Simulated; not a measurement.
**K3Pd: what changed settings do**

The task: vary one input for K3Pd at random, run each variation, and where one fails, undo its changes one group at a time.

Method: DFT PBE, scalar-relativistic, plane waves, PAW for the reference; the trials change it, as their inputs show.

10 further runs of the same task are left out: 1 for a known fault of the program, 1 that didn't finish, 8 set aside as unsound or not needed.

## Step 1: The system as given

It takes space group Pm-3m (No. 221, cubic). The conventional cell has a = 5.445 Å, b = 5.445 Å, c = 5.445 Å, α = 90.00°, β = 90.00°, γ = 90.00°. K (site symmetry 4/mmm) is surrounded by 8 K at 3.85 Å and 4 Pd at 3.85 Å. Around Pd (site symmetry m-3m) lie 12 K at 3.85 Å.

Structure file:

```cif
data_structure
_symmetry_space_group_name_H-M 'Pm-3m'
_symmetry_Int_Tables_number 221
_cell_length_a 5.4450
_cell_length_b 5.4450
_cell_length_c 5.4450
_cell_angle_alpha 90.000
_cell_angle_beta 90.000
_cell_angle_gamma 90.000
_cell_volume 161.43
loop_
_atom_site_label
_atom_site_type_symbol
_atom_site_symmetry_multiplicity
_atom_site_Wyckoff_symbol
_atom_site_fract_x
_atom_site_fract_y
_atom_site_fract_z
_atom_site_occupancy
K1 K 3 c 0.50000 0.50000 0.00000 1
Pd1 Pd 1 a 0.00000 0.00000 0.00000 1
```

The structure comes from the Materials Project (structure only); it is used as listed.

## Step 2: The reference input

input.yaml

```yaml
crystal:
  lattice:
    - [5.445013, 0.0, 0.0]
    - [0.0, 5.445013, 0.0]
    - [0.0, 0.0, 5.445013]
  atoms:
    - { symbol: K, position: [0.5, 0.5, 0.0] }
    - { symbol: K, position: [0.5, 0.0, 0.5] }
    - { symbol: K, position: [0.0, 0.5, 0.5] }
    - { symbol: Pd, position: [0.0, 0.0, 0.0] }
basis:
  ecutwfc: 420
kpoints:
  mp_grid: { grid: [4, 4, 4] }
hamiltonian:
  xc: pbe
scf:
  occupations: { method: gaussian, width: 0.1 }
output:
  forces: true
  stress: true
  eigenvalues: true
```

It was run beforehand and gave: -2896.3556 eV/atom at zero smearing, pressure -0.03 GPa, largest force 0.000 eV/Å, no gap on the mesh, in 7 SCF cycles and 4.7 s.

The inputs are trials, many of them unsound on purpose. Their numbers show the effect of the settings and aren't properties of the material. Energies are extrapolated to zero smearing. Many trials also carry a cap on SCF cycles, which stays when other changes are undone.

## Step 3: Trial 1

Changes to input.yaml since step 2:

```diff
@@ -12,2 +12,3 @@
   ecutwfc: 420
+  xc_grid: 2
 kpoints:
@@ -16,2 +17,3 @@
   xc: pbe
+  dispersion: d4
 scf:
```

Command:

```sh
$ dft run input.yaml --threads 1 --pin off --max-ram 1331MiB --backend cpu --events-out ev --progress --plain --runs-dir out
```

Log, cut to the lines that bear on the results:

```text
Warning: RAYON_NUM_THREADS=1 ignored (pool sized by the plan → 1); use --threads N
[...]
Pseudopotentials: kind: paw
Pseudopotential: K, paw, valence charge 9, recommended cutoff 420 eV (normal), K.paw
Pseudopotential: Pd, paw, valence charge 18, recommended cutoff 420 eV (normal), Pd.paw
Functional definition: PBE
[...]
Crystal: 4 atoms, lattice volume = 161.435 Å³
Basis set: ecut = 420 eV, 3119 PW (Γ), exchange–correlation on 80×80×80 points (8 copies of the dense FFT grid, shifted against one another)
Bands: 27, of which v1, the nominal top of the filled ones, is band 23 counted from 1 (22 counted from 0)
Symmetry: 48 space group operations
Space group: Pm-3m (ITA 221), of the structure as read, at distance tolerance 5.4e-5 Å
k-points: 10 of 64
[...]
SCF iter   1: F=—  HF=-11585.731389 eV  |F-HF|=—  |Δ(HF+E_count)|=         —  Δρ=4.94e-3  dr2=7.59e-2  ethr=1.77e-3  ⟨swp⟩=6.4  Hψ=1140  notcnv=0
[...]
SCF iter   7: F=-11585.721391 eV  HF=-11585.721391 eV  |F-HF|=2.62e-8  |Δ(HF+E_count)|=   2.88e-7  Δρ=5.54e-6  dr2=8.80e-8  ethr=2.22e-10  ⟨swp⟩=5.8  Hψ=1098  notcnv=0
WARN: dispersion: an atom stands within reach of a switch of its C6 between two reference coordination numbers of its element: through that C6 alone, e_disp changes by 0.025 eV or more while the distances to its neighbours run over a stretch of 0.05 Å that contains this geometry (sites [...]
SCF converged after 7 iterations
Free energy (F): -11585.721391 eV
[...]
E sigma→0 (E₀):  -11585.715418 eV
Entropy (-TS):   -0.011946 eV (-2.987 meV/atom)
Fermi energy:    4.800561 eV
[...]
--- Forces (eV/Å), atoms counted from 1 ---
  atom   1  K      0.00000000    -0.00000000     0.00000000
  atom   2  K      0.00000000    -0.00000000    -0.00000000
  atom   3  K      0.00000000     0.00000000    -0.00000000
  atom   4  Pd    -0.00000000    -0.00000000     0.00000000
[...]
--- Stress (GPa, compression-positive) ---
       -0.306825       0.000000       0.000000
       -0.000000      -0.306825       0.000000
       -0.000000       0.000000      -0.306825
  P = ⅓ Tr σ = -0.3068 GPa (-3.068 kbar)
--- Band table (eV; the first three rows and the last of 10) ---
  k-point 0: bands = ["-77.9210", "-43.6927", "-43.6927", "-43.6927", "-27.0195", "-26.9677", "-26.9677", "-10.6820", "-10.6820", "-10.6820", "-10.4116", "-10.4116", "-10.4116", "-10.3679", "-10.3679", "-10.3679", "1.9821", "3.4694", "3.4694", "3.6181", "3.6181", "3.6181", "4.9735", [...]
[...]
```

Run time: 4.7 s. Hardware: 1 thread of Arm Neoverse N1, shared host; peak memory 0.43 GiB.

The run converges in 7 SCF iterations on 10 irreducible k-points: pressure -0.31 GPa, no gap on the mesh.

## Step 4: Trial 2

Changes to input.yaml since step 2:

```diff
@@ -12,8 +12,11 @@
   ecutwfc: 420
+  xc_grid: 4
 kpoints:
-  mp_grid: { grid: [4, 4, 4] }
+  mp_grid: { grid: [2, 4, 2] }
 hamiltonian:
-  xc: pbe
+  xc: pbesol
 scf:
-  occupations: { method: gaussian, width: 0.1 }
+  occupations: { method: cold, width: "0.02 Ry" }
+  eigensolver: { kind: davidson, full_accuracy: true }
+  max_iter: 90
 output:
```

Command:

```sh
$ dft run input.yaml --threads 1 --pin off --max-ram 1331MiB --backend cpu --events-out ev --progress --plain --runs-dir out
```

Log, cut to the lines that bear on the results:

```text
Warning: crystal.symmetry: narrowed to the stabiliser of the k-point mesh — unitary ops 48 → 16; excluded 32 operations that carry a point of the 2×4×2 mesh (shift [0, 0, 0]) off the mesh (the run samples exactly the mesh kpoints.mp_grid names, as under crystal.symmetry.detect: false, and [...]
Warning: RAYON_NUM_THREADS=1 ignored (pool sized by the plan → 1); use --threads N
[...]
Pseudopotentials: kind: paw
Pseudopotential: K, paw, valence charge 9, recommended cutoff 420 eV (normal), K.paw
Pseudopotential: Pd, paw, valence charge 18, recommended cutoff 420 eV (normal), Pd.paw
Functional definition: PBEsol
[...]
Crystal: 4 atoms, lattice volume = 161.435 Å³
Basis set: ecut = 420 eV, 3119 PW (Γ), exchange–correlation on 160×160×160 points (64 copies of the dense FFT grid, shifted against one another)
Bands: 27, of which v1, the nominal top of the filled ones, is band 23 counted from 1 (22 counted from 0)
Symmetry: 16 space group operations
k-points: 9 of 16
[...]
SCF converged after 7 iterations
Stability not checked: this state was not tested for a lower state beside it, because cold or Methfessel-Paxton smearing, or corrected tetrahedra, fill the levels in a way that the test cannot read (fill_not_monotonic; see scf.lower_state_search)
Free energy (F): -11453.599156 eV
[...]
E sigma→0 (E₀):  -11453.601492 eV
Entropy (-TS):   0.007009 eV (1.752 meV/atom)
Fermi energy:    4.599907 eV
[...]
--- Forces (eV/Å), atoms counted from 1 ---
  atom   1  K      0.00000000     0.00000000     0.00000000
  atom   2  K     -0.00000000     0.00000000    -0.00000000
  atom   3  K      0.00000000     0.00000000     0.00000000
  atom   4  Pd    -0.00000000     0.00000000     0.00000000
[...]
--- Stress (GPa, compression-positive) ---
       -0.648596       0.000000       0.000000
        0.000000      -1.342369       0.000000
        0.000000       0.000000      -0.648596
  P = ⅓ Tr σ = -0.8799 GPa (-8.799 kbar)
--- Band table (eV; the first three rows and the last of 9) ---
[... band rows left out ...]
[...]
```

It took 13 s on 1 thread of Arm Neoverse N1, shared host; peak memory 0.57 GiB.

The run converges in 7 SCF iterations on 9 irreducible k-points: pressure -0.88 GPa, no gap on the mesh. It warns that the mesh lowers the symmetry.

## Step 5: Trial 3

Changes to input.yaml since step 2:

```diff
@@ -13,5 +13,8 @@
 kpoints:
-  mp_grid: { grid: [4, 4, 4] }
+  mp_grid: { kspacing: 0.83 }
 hamiltonian:
-  xc: pbe
+  xc: pbesol
+  hubbard:
+    sites: [{ species: Pd, l: d, u: 5.7, j: 0.53 }]
+    projectors: atomic
 scf:
```

Command:

```sh
$ dft run input.yaml --threads 1 --pin off --max-ram 1331MiB --backend cpu --events-out ev --progress --plain --runs-dir out
```

Log, cut to the lines that bear on the results:

```text
Warning: RAYON_NUM_THREADS=1 ignored (pool sized by the plan → 1); use --threads N
[...]
Pseudopotentials: kind: paw
Pseudopotential: K, paw, valence charge 9, recommended cutoff 420 eV (normal), K.paw
Pseudopotential: Pd, paw, valence charge 18, recommended cutoff 420 eV (normal), Pd.paw
Functional definition: PBEsol
[...]
Crystal: 4 atoms, lattice volume = 161.435 Å³
Basis set: ecut = 420 eV, 3119 PW (Γ), exchange–correlation on 80×80×80 points (8 copies of the dense FFT grid, shifted against one another)
Bands: 27, of which v1, the nominal top of the filled ones, is band 23 counted from 1 (22 counted from 0)
Symmetry: 48 space group operations
Space group: Pm-3m (ITA 221), of the structure as read, at distance tolerance 5.4e-5 Å
k-points: 4 of 8
[...]
SCF iter   1: F=—  HF=-11473.273336 eV  |F-HF|=—  |Δ(HF+E_count)|=         —  Δρ=2.90e-1  dr2=3.16e2  ethr=3.10e-3  ⟨swp⟩=6.8  Hψ=490  notcnv=0
[...]
SCF converged after 12 iterations
Free energy (F): -11453.221592 eV
[...]
E sigma→0 (E₀):  -11453.210734 eV
Entropy (-TS):   -0.021715 eV (-5.429 meV/atom)
Fermi energy:    4.828226 eV
[...]
--- DFT+U+J on-site energies (Liechtenstein; fll double counting; per corrected site; eV) ---
  site 3 (l=d): U=5.7000  J=0.5300  Tr N=9.9225  E_int=242.103333  E_dc=241.904666  E_U=0.198667
--- Forces (eV/Å), atoms counted from 1 ---
  atom   1  K     -0.00000000    -0.00000000     0.00000000
  atom   2  K     -0.00000000     0.00000000     0.00000000
  atom   3  K      0.00000000     0.00000000     0.00000000
  atom   4  Pd     0.00000000    -0.00000000     0.00000000
[...]
--- Stress (GPa, compression-positive) ---
       -1.093865       0.000000       0.000000
        0.000000      -1.093865       0.000000
        0.000000       0.000000      -1.093865
  P = ⅓ Tr σ = -1.0939 GPa (-10.939 kbar)
--- Band table (eV) ---
[... band rows left out ...]
[...]
Occupation matrices written to <dir>
```

Wall time 4 s (1 thread of Arm Neoverse N1, shared host); peak memory 0.38 GiB.

The run converges in 12 SCF iterations on 4 irreducible k-points: pressure -1.09 GPa, no gap on the mesh. It warns that the count of filled bands differs between k-points. Under a U the state reached may not be the lowest.

## Step 6: Trial 4

Changes to input.yaml since step 2:

```diff
@@ -12,2 +12,3 @@
   ecutwfc: 420
+  precision: f64
 kpoints:
@@ -15,5 +16,6 @@
 hamiltonian:
-  xc: pbe
+  xc: pbesol
 scf:
-  occupations: { method: gaussian, width: 0.1 }
+  occupations: { method: fixed }
+  max_iter: 67
 output:
```

Command:

```sh
$ dft run input.yaml --threads 1 --pin off --max-ram 1331MiB --backend cpu --events-out ev --progress --plain --runs-dir out
```

Log:

```text
Error: inconsistent input (scf.occupations.method, magnetization): a σ = 0 step fill (method: fixed, or a smearing width below the step floor) cannot realise an odd electron count (45) without a locked total moment — the per-k integer fill puts the same N_el/2 bands in each spin channel; set magnetization.spin_polarized: true with magnetization.spin_locking.lock_magnetization: hard and an odd magnetization.initial_magnetization (the unpaired electron then fills one channel), or use a smearing method with a finite width, such as fermi_dirac
```

It took 0.21 s on 1 thread of Arm Neoverse N1, shared host; peak memory 0.1 GiB.

The program refuses the input.

## Step 7: Trial 4, with the occupations set back

Changes to input.yaml since step 6:

```diff
@@ -18,3 +18,3 @@
 scf:
-  occupations: { method: fixed }
+  occupations: { method: gaussian, width: 0.1 }
   max_iter: 67
```

Command:

```sh
$ dft run input.yaml --threads 1 --pin off --max-ram 1331MiB --backend cpu --events-out ev --progress --plain --runs-dir out
```

Log, cut to the lines that bear on the results:

```text
Warning: RAYON_NUM_THREADS=1 ignored (pool sized by the plan → 1); use --threads N
[...]
Pseudopotentials: kind: paw
Pseudopotential: K, paw, valence charge 9, recommended cutoff 420 eV (normal), K.paw
Pseudopotential: Pd, paw, valence charge 18, recommended cutoff 420 eV (normal), Pd.paw
Functional definition: PBEsol
[...]
Crystal: 4 atoms, lattice volume = 161.435 Å³
Basis set: ecut = 420 eV, 3119 PW (Γ), exchange–correlation on 80×80×80 points (8 copies of the dense FFT grid, shifted against one another)
Bands: 27, of which v1, the nominal top of the filled ones, is band 23 counted from 1 (22 counted from 0)
Symmetry: 48 space group operations
Space group: Pm-3m (ITA 221), of the structure as read, at distance tolerance 5.4e-5 Å
k-points: 10 of 64
[...]
SCF iter   1: F=—  HF=-11453.582715 eV  |F-HF|=—  |Δ(HF+E_count)|=         —  Δρ=2.71e-3  dr2=2.62e-2  ethr=1.77e-3  ⟨swp⟩=6.4  Hψ=1141  notcnv=0
[...]
SCF iter   7: F=-11453.579117 eV  HF=-11453.579117 eV  |F-HF|=3.56e-8  |Δ(HF+E_count)|=   2.58e-7  Δρ=4.90e-6  dr2=6.16e-8  ethr=2.22e-10  ⟨swp⟩=4.1  Hψ=1030  notcnv=0
[...]
SCF converged after 7 iterations
Free energy (F): -11453.579117 eV
[...]
E sigma→0 (E₀):  -11453.573098 eV
Entropy (-TS):   -0.012037 eV (-3.009 meV/atom)
Fermi energy:    4.679117 eV
[...]
--- Forces (eV/Å), atoms counted from 1 ---
  atom   1  K      0.00000000    -0.00000000    -0.00000000
  atom   2  K      0.00000000    -0.00000000    -0.00000000
  atom   3  K      0.00000000    -0.00000000    -0.00000000
  atom   4  Pd    -0.00000000    -0.00000000     0.00000000
[...]
--- Stress (GPa, compression-positive) ---
       -0.734638       0.000000      -0.000000
       -0.000000      -0.734638       0.000000
        0.000000       0.000000      -0.734638
  P = ⅓ Tr σ = -0.7346 GPa (-7.346 kbar)
--- Band table (eV; the first three rows and the last of 10) ---
[... band rows left out ...]
[...]
```

Wall time 4.8 s (1 thread of Arm Neoverse N1, shared host); peak memory 0.42 GiB.

The run converges in 7 SCF iterations on 10 irreducible k-points: pressure -0.73 GPa, no gap on the mesh.

## Step 8: Trial 5

Changes to input.yaml since step 2:

```diff
@@ -10,4 +10,3 @@
     - { symbol: Pd, position: [0.0, 0.0, 0.0] }
-basis:
-  ecutwfc: 420
+basis: {}
 kpoints:
@@ -16,4 +15,6 @@
   xc: pbe
+  pseudopotentials: { kind: nc }
 scf:
-  occupations: { method: gaussian, width: 0.1 }
+  occupations: { method: cold, width: 0.12 }
+  max_iter: 100
 output:
```

Command:

```sh
$ dft run input.yaml --threads 1 --pin off --max-ram 1331MiB --backend cpu --events-out ev --progress --plain --runs-dir out
```

Log, cut to the lines that bear on the results:

```text
[...]
SCF converged after 13 iterations
Stability not checked: this state was not tested for a lower state beside it, because cold or Methfessel-Paxton smearing, or corrected tetrahedra, fill the levels in a way that the test cannot read (fill_not_monotonic; see scf.lower_state_search)
Free energy (F): -5992.182523 eV
[...]
E sigma→0 (E₀):  -5992.180932 eV
Entropy (-TS):   -0.004772 eV (-1.193 meV/atom)
Fermi energy:    4.873029 eV
[...]
--- Forces (eV/Å), atoms counted from 1 ---
  atom   1  K      0.00000000    -0.00000000    -0.00000000
  atom   2  K     -0.00000000    -0.00000000     0.00000000
  atom   3  K      0.00000000     0.00000000     0.00000000
  atom   4  Pd    -0.00000000     0.00000000    -0.00000000
[...]
--- Stress (GPa, compression-positive) ---
       -0.026515       0.000000       0.000000
        0.000000      -0.026515       0.000000
        0.000000       0.000000      -0.026515
  P = ⅓ Tr σ = -0.0265 GPa (-0.265 kbar)
--- Band table (eV; the first three rows and the last of 10) ---
  k-point 0: bands = ["-77.8549", "-43.6223", "-43.6223", "-43.6223", "-26.9572", "-26.9054", "-26.9054", "-10.6191", "-10.6191", "-10.6191", "-10.3485", "-10.3485", "-10.3485", "-10.3049", "-10.3049", "-10.3049", "2.0447", "3.5335", "3.5335", "3.6823", "3.6823", "3.6823", "5.0359", [...]
[...]
```

Run time: 32 s. Hardware: 1 thread of Arm Neoverse N1, shared host; peak memory 0.58 GiB.

The run converges in 13 SCF iterations on 10 irreducible k-points: pressure -0.03 GPa, no gap on the mesh.

[end of part 1 of 2]
